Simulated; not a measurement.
# KTaB: one candidate of a structure search, part 2 of 2

Aim: relax a trial structure of KTaB and see where it ends.

DFT PBE, scalar-relativistic, plane waves, PAW. The steps go on from the part before.

## 4. Full relaxation

The end of the coarse run is the new start.

Input file input.yaml:

```yaml
crystal:
  lattice:
    - [3.4549796883, -2.726e-07, 0.0]
    - [-1.7274896081, 2.9921003159, 0.0]
    - [0.0, 0.0, 29.32323268]
  atoms:
    - { symbol: K, position: [0.3333333333, 0.6666666667, 0.3492517199] }
    - { symbol: Ta, position: [0.0, 0.0, 0.2439805952] }
    - { symbol: B, position: [0.6666666667, 0.3333333333, 0.2728381931] }
  periodic: [true, true, false]
basis:
  ecutwfc: 420
kpoints:
  mp_grid: { grid: [18, 18, 1] }
hamiltonian:
  xc: pbe
scf:
  occupations: { method: gaussian, width: 0.1 }
output:
  forces: true
  stress: true
  eigenvalues: true
  write_density: true
  write_potential: true
  elf: true
  volumetric_format: npy
relax:
  adjacent_minimum: "off"
  f_tol: 0.01
  max_steps: 80
  cell: { stress_2d_tol: 0.02 }
```

Command:

```sh
> dft run input.yaml --threads 1 --pin off --max-ram 2048MiB --backend cpu --events-out ev --progress --plain --runs-dir out
```

Log:

```text
Warning: RAYON_NUM_THREADS=1 ignored (pool sized by the plan → 1); use --threads N
Engine: dft, aarch64-unknown-linux-gnu
Pseudopotentials: kind: paw
Pseudopotential: K, paw, valence charge 9, recommended cutoff 420 eV (normal), K.paw
Pseudopotential: Ta, paw, valence charge 13, recommended cutoff 420 eV (normal), Ta.paw
Pseudopotential: B, paw, valence charge 3, recommended cutoff 420 eV (normal), B.paw
Functional definition: PBE
  parameter kappa = 0.804
  parameter beta = 0.06672455060314922
  exchange = pbe_x(kappa = kappa, mu = beta*pi^2/3)
  correlation = pbe_c(beta = beta)
Crystal: 3 atoms, lattice volume = 303.133 Å³
Basis set: ecut = 420 eV, 5869 PW (Γ), exchange–correlation on 48×48×400 points (8 copies of the dense FFT grid, shifted against one another)
Bands: 17, of which v1, the nominal top of the filled ones, is band 13 counted from 1 (12 counted from 0)
Symmetry: 6 space group operations
Space group: P3m1 (ITA 156), of the structure as read, at distance tolerance 6.7e-5 Å
k-points: 37 of 324 (time reversal used)
Non-local potential: K, projectors of the file, l = 0: 3, l = 1: 2, l = 2: 2
Non-local potential: Ta, projectors of the file, l = 0: 3, l = 1: 2, l = 2: 2, l = 3: 1
Non-local potential: B, projectors of the file, l = 0: 2, l = 1: 2, l = 2: 1
PAW form: soft (Blöchl's): semilocal exchange-correlation on the pseudo side does not see the compensation charge
PAW one-centre angular grid: K, 110 points (default); XC on 64 Gauss nodes
PAW one-centre angular grid: Ta, 590 points (default); XC on 64 Gauss nodes
PAW one-centre angular grid: B, 110 points (default); XC on 64 Gauss nodes
Initial density: superposition of atomic densities (neutral atoms: chi_scale 0, normalization atom), corrected by the library's trained network
Initial wavefunctions: pseudopotential atomic-orbital guess
Functional: x = pbe(κ = 0.804, μ = 0.2195149727645171), c = pbe(β = 0.06672455060314922)
SCF iter   1: F=—  HF=-11622.901282 eV  |F-HF|=—  |Δ(HF+E_count)|=         —  Δρ=3.09e-3  dr2=5.36e-1  ethr=1.77e-3  ⟨swp⟩=12.8  Hψ=5655  notcnv=0
preconditioner: auto → LDOS  [metal: Δε(μ)=0.025 eV  Ē_g=4.443 eV  σ=0.100 eV  W_gap=0.14  n_scr=16 (ndim 8)  ℏωp=6.4 eV  f_vac=0.703  D(μ)=3.96/eV (n_scr^D=14)  β→1.0]
SCF iter   2: F=—  HF=-11622.877869 eV  |F-HF|=—  |Δ(HF+E_count)|=   2.34e-2  Δρ=1.10e-3  dr2=6.20e-3  ethr=1.77e-3  ⟨swp⟩=1.8  Hψ=981  notcnv=0
SCF iter   3: F=—  HF=-11622.880890 eV  |F-HF|=—  |Δ(HF+E_count)|=   3.02e-3  Δρ=4.83e-4  dr2=3.28e-3  ethr=2.48e-5  ⟨swp⟩=3.4  Hψ=1203  notcnv=0
SCF iter   4: F=—  HF=-11622.880924 eV  |F-HF|=—  |Δ(HF+E_count)|=   3.41e-5  Δρ=2.98e-4  dr2=7.54e-4  ethr=1.31e-5  ⟨swp⟩=2.2  Hψ=922  notcnv=0
SCF iter   5: F=—  HF=-11622.880911 eV  |F-HF|=—  |Δ(HF+E_count)|=   1.29e-5  Δρ=1.18e-4  dr2=9.17e-5  ethr=3.02e-6  ⟨swp⟩=2.7  Hψ=1071  notcnv=0
SCF iter   6: F=—  HF=-11622.880796 eV  |F-HF|=—  |Δ(HF+E_count)|=   1.15e-4  Δρ=4.61e-5  dr2=2.29e-5  ethr=3.67e-7  ⟨swp⟩=3.3  Hψ=1319  notcnv=0
SCF iter   7: F=—  HF=-11622.880798 eV  |F-HF|=—  |Δ(HF+E_count)|=   2.01e-6  Δρ=1.51e-5  dr2=4.13e-6  ethr=9.18e-8  ⟨swp⟩=2.8  Hψ=1056  notcnv=0
SCF iter   8: F=—  HF=-11622.880798 eV  |F-HF|=—  |Δ(HF+E_count)|=   7.74e-7  Δρ=4.86e-6  dr2=2.14e-7  ethr=1.65e-8  ⟨swp⟩=2.4  Hψ=898  notcnv=0
SCF iter   9: F=-11622.880798 eV  HF=-11622.880798 eV  |F-HF|=1.20e-8  |Δ(HF+E_count)|=   8.76e-8  Δρ=2.91e-6  dr2=4.10e-8  ethr=4.00e-10  ⟨swp⟩=18.3  Hψ=6489  notcnv=0
SCF 1 converged in 9 iterations: F = -11622.880798 eV  dr2 = 4.10e-8
relax step   1: F+E_penalty+E_count = -11622.88079846 eV  Δ(F+E_penalty+E_count) = +0.000e0 eV  max|allowed force component| = 2.367e-2 eV/Å  Δτ_max = 0.0000 Å  P = +0.158 N/m  Ω = 303.133 Å³  fix = [c, alpha, beta]  reactions: c +0.000 N/m  (9 SCF iters, dr2 threshold 1.00e-7 eV, accepted)
Crystal: 3 atoms, lattice volume = 304.140 Å³
Basis set: ecut = 420 eV, 5923 PW (Γ), exchange–correlation on 48×48×400 points (8 copies of the dense FFT grid, shifted against one another)
Initial density: handed on by an earlier stage of this run
Initial wavefunctions: those handed on with the density
iter 1 solved again at ethr=9.48e-6 eV; its pass at ethr=3.10e-3 eV (dr2=2.37e-3 eV) is discarded
SCF iter   1: F=—  HF=-11622.881423 eV  |F-HF|=—  |Δ(HF+E_count)|=         —  Δρ=5.28e-4  dr2=2.65e-3  ethr=9.48e-6  ⟨swp⟩=3.6  Hψ=5119  notcnv=0
preconditioner: auto → LDOS  [metal: Δε(μ)=0.017 eV  Ē_g=4.336 eV  σ=0.100 eV  W_gap=0.10  n_scr=16 (ndim 8)  ℏωp=6.4 eV  f_vac=0.703  D(μ)=4.07/eV (n_scr^D=14)  β→1.0]
SCF iter   2: F=—  HF=-11622.881232 eV  |F-HF|=—  |Δ(HF+E_count)|=   1.91e-4  Δρ=3.30e-4  dr2=2.10e-3  ethr=9.48e-6  ⟨swp⟩=3.1  Hψ=1037  notcnv=0
SCF iter   3: F=—  HF=-11622.881132 eV  |F-HF|=—  |Δ(HF+E_count)|=   1.00e-4  Δρ=5.34e-5  dr2=1.70e-5  ethr=8.40e-6  ⟨swp⟩=2.1  Hψ=852  notcnv=0
SCF iter   4: F=—  HF=-11622.881010 eV  |F-HF|=—  |Δ(HF+E_count)|=   1.21e-4  Δρ=2.73e-5  dr2=1.01e-5  ethr=6.81e-8  ⟨swp⟩=3.8  Hψ=1276  notcnv=0
SCF iter   5: F=—  HF=-11622.881011 eV  |F-HF|=—  |Δ(HF+E_count)|=   4.10e-7  Δρ=1.33e-5  dr2=3.68e-6  ethr=4.06e-8  ⟨swp⟩=1.4  Hψ=673  notcnv=0
SCF iter   6: F=—  HF=-11622.881011 eV  |F-HF|=—  |Δ(HF+E_count)|=   2.81e-7  Δρ=3.09e-6  dr2=3.13e-7  ethr=1.47e-8  ⟨swp⟩=2.0  Hψ=751  notcnv=0
SCF iter   7: F=-11622.881011 eV  HF=-11622.881011 eV  |F-HF|=5.76e-9  |Δ(HF+E_count)|=   6.54e-8  Δρ=1.28e-6  dr2=2.01e-8  ethr=1.46e-10  ⟨swp⟩=14.9  Hψ=7021  notcnv=0
SCF 2 converged in 7 iterations: F = -11622.881011 eV  dr2 = 2.01e-8
relax step   2: F+E_penalty+E_count = -11622.88101111 eV  Δ(F+E_penalty+E_count) = -2.126e-4 eV  max|allowed force component| = 2.464e-2 eV/Å  Δτ_max = 0.0132 Å  P = +0.095 N/m  Ω = 304.140 Å³  energy of the carried Pulay correction = -6.637e-5 eV  fix = [c, alpha, beta]  reactions: c +0.000 N/m  (7 SCF iters, dr2 threshold 3.65e-8 eV, accepted)
Crystal: 3 atoms, lattice volume = 304.420 Å³
Basis set: ecut = 420 eV, 5935 PW (Γ), exchange–correlation on 48×48×400 points (8 copies of the dense FFT grid, shifted against one another)
iter 1 solved again at ethr=1.93e-6 eV; its pass at ethr=3.10e-3 eV (dr2=4.84e-4 eV) is discarded
SCF iter   1: F=—  HF=-11622.881333 eV  |F-HF|=—  |Δ(HF+E_count)|=         —  Δρ=2.13e-4  dr2=4.97e-4  ethr=1.93e-6  ⟨swp⟩=3.1  Hψ=4633  notcnv=0
preconditioner: auto → LDOS  [metal: Δε(μ)=0.015 eV  Ē_g=4.327 eV  σ=0.100 eV  W_gap=0.08  n_scr=16 (ndim 8)  ℏωp=6.4 eV  f_vac=0.702  D(μ)=4.02/eV (n_scr^D=14)  β→1.0]
SCF iter   2: F=—  HF=-11622.881269 eV  |F-HF|=—  |Δ(HF+E_count)|=   6.35e-5  Δρ=1.72e-4  dr2=5.09e-4  ethr=1.93e-6  ⟨swp⟩=2.9  Hψ=912  notcnv=0
SCF iter   3: F=—  HF=-11622.881254 eV  |F-HF|=—  |Δ(HF+E_count)|=   1.54e-5  Δρ=2.58e-5  dr2=8.45e-6  ethr=1.93e-6  ⟨swp⟩=2.2  Hψ=790  notcnv=0
SCF iter   4: F=—  HF=-11622.881134 eV  |F-HF|=—  |Δ(HF+E_count)|=   1.20e-4  Δρ=1.69e-5  dr2=2.33e-6  ethr=3.38e-8  ⟨swp⟩=3.9  Hψ=1203  notcnv=0
SCF iter   5: F=—  HF=-11622.881134 eV  |F-HF|=—  |Δ(HF+E_count)|=   6.70e-8  Δρ=5.51e-6  dr2=3.57e-7  ethr=9.34e-9  ⟨swp⟩=2.2  Hψ=816  notcnv=0
SCF iter   6: F=-11622.881134 eV  HF=-11622.881134 eV  |F-HF|=2.11e-10  |Δ(HF+E_count)|=   2.05e-8  Δρ=1.26e-6  dr2=1.59e-8  ethr=1.52e-10  ⟨swp⟩=14.0  Hψ=6648  notcnv=0
SCF 3 converged in 6 iterations: F = -11622.881134 eV  dr2 = 1.59e-8
relax step   3: F+E_penalty+E_count = -11622.88113391 eV  Δ(F+E_penalty+E_count) = -1.228e-4 eV  max|allowed force component| = 6.994e-3 eV/Å  Δτ_max = 0.0048 Å  P = +0.028 N/m  Ω = 304.420 Å³  energy of the carried Pulay correction = -8.480e-5 eV  fix = [c, alpha, beta]  reactions: c +0.000 N/m  (6 SCF iters, dr2 threshold 3.80e-8 eV, accepted)
Crystal: 3 atoms, lattice volume = 304.682 Å³
iter 1 solved again at ethr=2.57e-7 eV; its pass at ethr=3.10e-3 eV (dr2=6.42e-5 eV) is discarded
SCF iter   1: F=—  HF=-11622.881260 eV  |F-HF|=—  |Δ(HF+E_count)|=         —  Δρ=6.85e-5  dr2=6.46e-5  ethr=2.57e-7  ⟨swp⟩=3.7  Hψ=5175  notcnv=0
preconditioner: auto → LDOS  [metal: Δε(μ)=0.016 eV  Ē_g=4.328 eV  σ=0.100 eV  W_gap=0.09  n_scr=16 (ndim 8)  ℏωp=6.4 eV  f_vac=0.702  D(μ)=4.04/eV (n_scr^D=14)  β→1.0]
SCF iter   2: F=—  HF=-11622.881251 eV  |F-HF|=—  |Δ(HF+E_count)|=   9.25e-6  Δρ=5.73e-5  dr2=5.71e-5  ethr=2.57e-7  ⟨swp⟩=2.1  Hψ=813  notcnv=0
SCF iter   3: F=—  HF=-11622.881254 eV  |F-HF|=—  |Δ(HF+E_count)|=   3.05e-6  Δρ=7.98e-6  dr2=1.02e-6  ethr=2.29e-7  ⟨swp⟩=2.1  Hψ=739  notcnv=0
SCF iter   4: F=—  HF=-11622.881132 eV  |F-HF|=—  |Δ(HF+E_count)|=   1.22e-4  Δρ=3.40e-6  dr2=9.36e-8  ethr=4.06e-9  ⟨swp⟩=3.0  Hψ=999  notcnv=0
SCF iter   5: F=—  HF=-11622.881132 eV  |F-HF|=—  |Δ(HF+E_count)|=   3.61e-8  Δρ=1.03e-6  dr2=7.18e-9  ethr=3.75e-10  ⟨swp⟩=3.2  Hψ=1222  notcnv=0
SCF iter   6: F=—  HF=-11622.881132 eV  |F-HF|=—  |Δ(HF+E_count)|=   9.94e-9  Δρ=6.07e-7  dr2=5.29e-9  ethr=4.67e-12  ⟨swp⟩=13.8  Hψ=5385  notcnv=0
SCF iter   7: F=-11622.881132 eV  HF=-11622.881132 eV  |F-HF|=6.49e-10  |Δ(HF+E_count)|=   1.83e-9  Δρ=2.06e-7  dr2=4.46e-10  ethr=4.67e-12  ⟨swp⟩=8.7  Hψ=4453  notcnv=0
SCF 4 converged in 7 iterations: F = -11622.881132 eV  dr2 = 4.46e-10
relax step   4: F+E_penalty+E_count = -11622.88113239 eV  Δ(F+E_penalty+E_count) = +1.520e-6 eV  max|allowed force component| = 2.665e-3 eV/Å  Δτ_max = 0.0015 Å  P = +0.009 N/m  Ω = 304.682 Å³  energy of the carried Pulay correction = -1.020e-4 eV  fix = [c, alpha, beta]  reactions: c +0.000 N/m  (7 SCF iters, dr2 threshold 1.17e-9 eV, accepted)
Initial wavefunctions: pseudopotential atomic-orbital guess (no wavefunctions were taken with the density)
iter 1 solved again at ethr=8.66e-7 eV; its pass at ethr=3.10e-3 eV (dr2=2.16e-4 eV) is discarded
SCF iter   1: F=—  HF=-11622.880395 eV  |F-HF|=—  |Δ(HF+E_count)|=         —  Δρ=3.66e-5  dr2=1.00e-6  ethr=8.66e-7  ⟨swp⟩=5.1  Hψ=8025  notcnv=0
preconditioner: auto → LDOS  [metal: Δε(μ)=0.017 eV  Ē_g=4.329 eV  σ=0.100 eV  W_gap=0.09  n_scr=16 (ndim 8)  ℏωp=6.4 eV  f_vac=0.702  D(μ)=4.05/eV (n_scr^D=14)  β→1.0]
SCF iter   2: F=—  HF=-11622.881236 eV  |F-HF|=—  |Δ(HF+E_count)|=   8.41e-4  Δρ=2.35e-6  dr2=1.98e-7  ethr=4.01e-9  ⟨swp⟩=4.3  Hψ=1516  notcnv=0
SCF iter   3: F=—  HF=-11622.881227 eV  |F-HF|=—  |Δ(HF+E_count)|=   9.20e-6  Δρ=2.32e-6  dr2=1.51e-7  ethr=7.91e-10  ⟨swp⟩=1.9  Hψ=713  notcnv=0
SCF iter   4: F=—  HF=-11622.881233 eV  |F-HF|=—  |Δ(HF+E_count)|=   6.42e-6  Δρ=1.29e-6  dr2=7.34e-8  ethr=6.04e-10  ⟨swp⟩=1.5  Hψ=668  notcnv=0
SCF iter   5: F=—  HF=-11622.881236 eV  |F-HF|=—  |Δ(HF+E_count)|=   2.80e-6  Δρ=1.87e-7  dr2=1.32e-9  ethr=2.93e-10  ⟨swp⟩=2.0  Hψ=737  notcnv=0
SCF iter   6: F=—  HF=-11622.881236 eV  |F-HF|=—  |Δ(HF+E_count)|=   1.61e-8  Δρ=1.19e-7  dr2=1.46e-10  ethr=5.29e-12  ⟨swp⟩=3.0  Hψ=1155  notcnv=0
SCF iter   7: F=—  HF=-11622.881236 eV  |F-HF|=—  |Δ(HF+E_count)|=   4.69e-9  Δρ=4.00e-8  dr2=1.29e-11  ethr=1.00e-12  ⟨swp⟩=2.7  Hψ=988  notcnv=0
SCF iter   8: F=—  HF=-11622.881236 eV  |F-HF|=—  |Δ(HF+E_count)|=   4.30e-9  Δρ=2.48e-8  dr2=2.94e-11  ethr=1.00e-12  ⟨swp⟩=12.8  Hψ=4392  notcnv=0  recentre
SCF iter   9: F=-11622.881236 eV  HF=-11622.881236 eV  |F-HF|=2.04e-9  |Δ(HF+E_count)|=   1.35e-9  Δρ=1.57e-8  dr2=1.28e-12  ethr=1.00e-12  ⟨swp⟩=6.5  Hψ=3179  notcnv=0
SCF 5 converged in 9 iterations: F = -11622.881236 eV  dr2 = 1.28e-12
relax step   5: F+E_penalty+E_count = -11622.88123578 eV  Δ(F+E_penalty+E_count) = -1.034e-4 eV  max|allowed force component| = 2.613e-3 eV/Å  Δτ_max = 0.0000 Å  P = +0.010 N/m  Ω = 304.682 Å³  fix = [c, alpha, beta]  reactions: c +0.000 N/m  stress off target by 1.05e-2 N/m on what of the cell is left free  SCF on the basis re-selected at this cell (its energy is not comparable with the rows above)  (9 SCF iters)
basis re-selected at this cell: Δ(F+E_penalty+E_count) = -1.034e-4 eV, ΔP = +0.002 N/m vs the last step (what re-selecting the basis moved, of the pressure what is left beyond the Pulay correction that the steps carried, after the strain that the cell walked since its last selection, with what the two solves' SCF thresholds leave and, on support functions, any second-order correction that the steps lacked; it is no measure of the basis error at this ecutwfc). This SCF's stress stands 1.05e-2 N/m from its target on what of the cell is left free (relax.cell.stress_2d_tol is 2.00e-2 N/m) and its largest allowed force component is 2.61e-3 eV/Å (relax.f_tol is 1.00e-2 eV/Å): within both
SCF converged after 9 iterations
Free energy (F): -11622.881236 eV
Harris-Foulkes:  -11622.881236 eV  (|F-HF|=2.04e-9)
Internal energy: -11622.861002 eV  (E = F + TS)
E sigma→0 (E₀):  -11622.871119 eV
Entropy (-TS):   -0.020234 eV (-6.745 meV/atom)
Fermi energy:    -3.761845 eV
--- Per-component energies (eV) ---
  E_band       = -613.947740
  E_kinetic    = 663.081180
  E_local      = -31942.194901  (includes V_loc(G=0)·N_el)
  E_nonlocal   = 41.001366
  E_hartree    = 15585.343080
  E_xc         = -382.206420
  E_vxc        = -402.304027  (∫ρ·V_xc dr)
  E_paw        = -9256.913650  (= ΣΔE_a)
  E_vpaw       = -144.217592  (= ΣTr[D̂ρ^β])
  E_aug_tail   = 0.000147  (compensation charges beyond the density's cutoff)
  E_ewald      = 13669.028196
  E_smearing   = -0.020234  (= −TS)
  E_closure    = 0.000000  (closes the sum)
  Σ components = -11622.881236   (vs F -11622.881236, Δ=0.00e0)
--- Forces (eV/Å), atoms counted from 1 ---
  atom   1  K      0.00000000     0.00000000    -0.00049723
  atom   2  Ta     0.00000000     0.00000000    -0.00211615
  atom   3  B     -0.00000000    -0.00000000     0.00261321
  max |Σ_I F_I| component: 1.76e-7 eV/Å
--- 2D stress c σ (N/m, compression-positive) ---
        0.010482      -0.000000      -0.000000
       -0.000000       0.010482       0.000000
       -0.000000       0.000000       0.000000
  P = ½ c Tr σ = 0.0105 N/m
--- Band table (eV; the first three rows and the last of 37) ---
  k-point 0: bands = ["-71.5675", "-38.2136", "-37.9284", "-37.9284", "-35.5821", "-19.0170", "-18.7551", "-18.7551", "-11.5471", "-6.6951", "-5.4109", "-5.4109", "-4.2799", "-3.9995", "-2.0105", "-1.8739", "-1.8739"]
  k-point 1: bands = ["-71.5672", "-38.2129", "-37.9343", "-37.9299", "-35.5786", "-19.0117", "-18.7821", "-18.7606", "-11.4899", "-6.6486", "-5.4847", "-5.3678", "-4.2441", "-3.9722", "-2.0448", "-1.8912", "-1.7880"]
  k-point 2: bands = ["-71.5666", "-38.2110", "-37.9513", "-37.9341", "-35.5686", "-18.9967", "-18.8589", "-18.7765", "-11.3229", "-6.5210", "-5.6676", "-5.2439", "-4.1401", "-3.9109", "-2.0703 (-2.0705°)", "-1.9325", "-1.6019"]
  k-point 36: bands = ["-71.5589", "-38.1884", "-38.0722", "-38.0574", "-35.4499", "-19.3343", "-19.3242", "-18.8159", "-9.0786", "-5.8653", "-5.1517", "-4.9575", "-3.9775", "-2.3459", "-1.6013", "-0.8648", "-0.7563"]
  ° read free of the cell's end (the report's vacuum.weakly_bound_levels)
--- Relaxed structure (4 steps of the walk, 4 accepted, 1 SCFs on fresh bases) ---
  F+E_penalty+E_count = -11622.88123578 eV   max|allowed force component| = 2.613e-3 eV/Å   (the final SCF, on the basis selected at the relaxed cell)
  cell:  # Å, volume = 304.6821 Å³
    - [3.463795345364513, -2.7327904979109083e-7, 9.202456286172951e-84]
    - [-1.7318974360156572, 2.999734899235487, -1.6886028290724768e-83]
    - [7.81034212747074e-83, -1.2039372011950888e-82, 29.32323268]
  atoms:
    - { symbol: K, position: [0.33333333333333326, 0.6666666666666667, 0.34899927900762023] }
    - { symbol: Ta, position: [1.3110273846587555e-20, -9.785645272688103e-20, 0.24425040936311998] }
    - { symbol: B, position: [0.6666666666666665, 0.33333333333333337, 0.2728208198292598] }
```

Wall time 2.3 min (1 thread of Arm Neoverse V1, shared host); peak memory 0.55 GiB.

Relaxation path:

```tsv
step	energy from step 1 (eV/cell)	largest force component (eV/Å)	area (Å²)
1	0.0000	0.0237	10.338
2	-0.0002	0.0246	10.372
3	-0.0003	0.0070	10.382
4	-0.0003	0.0027	10.390
5	-0.0004	0.0026	10.390
```

Step 1 is the start. The plane-wave basis is chosen anew at step 5, where the geometry repeats and the energy can jump.

```tsv
	before	after
a (Å)	3.455	3.464
b (Å)	3.455	3.464
γ (°)	120.0	120.0
area (Å²/atom)	3.45	3.46
thickness between outermost nuclei (Å)	3.09	3.07
shortest distance (Å)	2.167	2.168
layer group	p3m1 (No. 69)	p3m1 (No. 69)
```

Density in a lattice plane of the grid's cell (edges 3.46 and 29.32 Å, at 0.333 of the third edge), which holds B.

Values in e/Å³, 12 rows by 6 columns:
```
0.00 0.00 0.00 0.00 0.00 0.00
0.00 0.00 0.00 0.00 0.00 0.00
0.00 0.00 0.00 0.00 0.00 0.00
0.00 0.00 0.00 0.00 0.00 0.00
0.00 0.00 0.00 0.00 0.00 0.00
0.00 0.00 0.00 0.00 0.00 0.00
0.01 0.01 0.01 0.01 0.01 0.01
0.13 0.25 0.13 0.06 0.05 0.06
0.39 0.49 0.39 0.51 0.61 0.51
0.01 0.01 0.01 0.01 0.01 0.01
0.00 0.00 0.00 0.00 0.00 0.00
0.00 0.00 0.00 0.00 0.00 0.00
```
Columns run along the first of these edges and rows up along the second, over one cell in 6 and 12 even steps from the bottom left corner. Atoms in the plane (fractional): B at (0.67, 0.27).

ELF in the same plane.

Ten even steps from ' ' (0.00) to '@' (0.75):
```
            
            
            
            
            
            
            
            
            
............
######%%%%%%
      ::++::
++@@++      
**::**@@%%@@
--::--@@%%@@
::::::==++==
............
            
            
            
```
Columns run along the first of these edges and rows up along the second, over one cell in 6 and 20 even steps from the bottom left corner. Atoms in the plane (fractional): B at (0.67, 0.27).

Both are smooth fields of the valence electrons: close to the nuclei they are not physical.

The highest ELF values outside the cores: 0.83 beside B, off the lines to its neighbours, 0.9 Å from B.

## 5. Summary of results

This closing draws on all 2 parts. Changes of volume or cell count from the first structure of part 1.

| quantity | value |
| --- | --- |
| symmetry at the end (tolerance 0.05 Å) | layer group p3m1 (No. 69) |
| relaxed cell | a = 3.464 Å, b = 3.464 Å, γ = 120.0° |
| area | 3.46 Å²/atom |
| thickness between outermost nuclei | 3.07 Å |
| energy over the elements | +1.03 eV/atom |
| gap on the mesh | none (metal) |

What this shows: The layer group p3m1 (No. 69) is kept, and the area per atom grows by 1.4 % from the first guess. With a positive formation energy it can't be a ground state. No finished test with a distortion of lower symmetry is shown, so the end may be a saddle point. Spin-orbit coupling is left out for Ta. The last relaxation has no spin, and with this many d or unpaired electrons a magnetic state may lie lower.
